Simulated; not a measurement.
Crystal: CoCl2O2.

```
Co Cl O
1.0
     3.58087   -3.92695    0.00000
     3.58087    3.92695    0.00000
    -0.42040    0.00000    3.45761
Co Cl O
1 2 2
Direct
  0.00000 0.00000 0.00000
  0.76552 0.76552 0.42794
  0.23448 0.23448 0.57206
  0.79184 0.20816 0.00000
  0.20816 0.79184 0.00000
```

The cell comes from a database or a generator and needn't be the stable form of this composition.

- Program: an electronic-structure code
- Task: relaxation of cell and atoms
- Functional: LDA
- Potentials or basis: built-in PAW
- Cutoff: 420 eV (not typed: the program's choice for these potentials)
- k mesh: 5 × 5 × 8
- Occupations: fermi-dirac, width 0.05 eV
- Spin: collinear spin, ferromagnetic start
- Starting moments: [2.0, 0.0, 0.0, 0.0, 0.0] μB
- Hubbard terms: Co d U = 3 eV

At the start: volume 19.45 Å³/atom.

**Question.** How do energy, volume and symmetry change on relaxing?

**Answer.** It ends after 20 steps and the volume is 12.86 Å³/atom (-33.9 %); space group C2/m (No. 12, to 0.05 Å); moment 1.53 μB per cell.

Step by step:
```
step  energy change (eV)  largest force (eV/Å)  volume (Å³)
   1              0.0000                1.0388        97.24
   2             -0.2599                0.3158        85.01
   3             -0.3740                0.8587        75.22
   4             -0.4194                0.8421        72.19
   5             -0.5366                0.4823        66.61
   6             -0.5886                0.3910        62.58
   7             -0.6091                0.0984        63.95
   8             -0.6391                0.0982        63.75
   9             -0.6749                0.0976        63.82
  10             -0.6788                0.0696        64.65
  11             -0.6782                0.0385        65.00
  12             -0.6775                0.0132        65.23
  13             -0.6781                0.0014        65.09
  14             -0.6565                0.0054        65.09
  15             -0.6606                0.0100        64.35
  16             -0.6605                0.0030        64.38
  17             -0.6579                0.0031        64.38
  18             -0.6583                0.0015        64.29
  19             -0.6579                0.0015        64.29
  20             -0.6579                0.0015        64.29
```

Final structure:
```cif
data_structure
_symmetry_space_group_name_H-M 'P 1'
_symmetry_Int_Tables_number 1
_cell_length_a 4.4043
_cell_length_b 4.4043
_cell_length_c 3.3669
_cell_angle_alpha 96.715
_cell_angle_beta 96.715
_cell_angle_gamma 85.637
_cell_volume 64.29
loop_
_atom_site_label
_atom_site_type_symbol
_atom_site_fract_x
_atom_site_fract_y
_atom_site_fract_z
_atom_site_occupancy
Co1 Co 0.00000 0.00000 0.00000 1
Cl1 Cl 0.75108 0.75108 0.42450 1
Cl2 Cl 0.24892 0.24892 0.57550 1
O1 O 0.71897 0.28103 0.00000 1
O2 O 0.28103 0.71897 0.00000 1
```

Caveat: the magnetic or orbital state may not be the lowest; the volume moved by over 15 %; the plane-wave basis is chosen anew once the cell has moved, so the energies of steps on either side of that aren't comparable; the pressure holds a Pulay correction of +0.6 GPa for the finite cutoff; a cell with one magnetic atom can't hold antiferromagnetic order, which such compounds often take; the PAW data sets come from PBE, with cores solved anew for the run's functional, which leaves a small shift of forces and pressure.

Cost: the LDA+U cell relaxation behind this (5 atoms in its input) took 5.1 min (wall time) on 2 threads of Arm Neoverse V2, with a peak memory of 0.7 GiB. Launch command: `dft run input.yaml --threads 2 --pin off --max-ram 5632MiB --backend cpu --events-out ev --progress --plain --runs-dir out`. The host was shared, and the program was a development build.
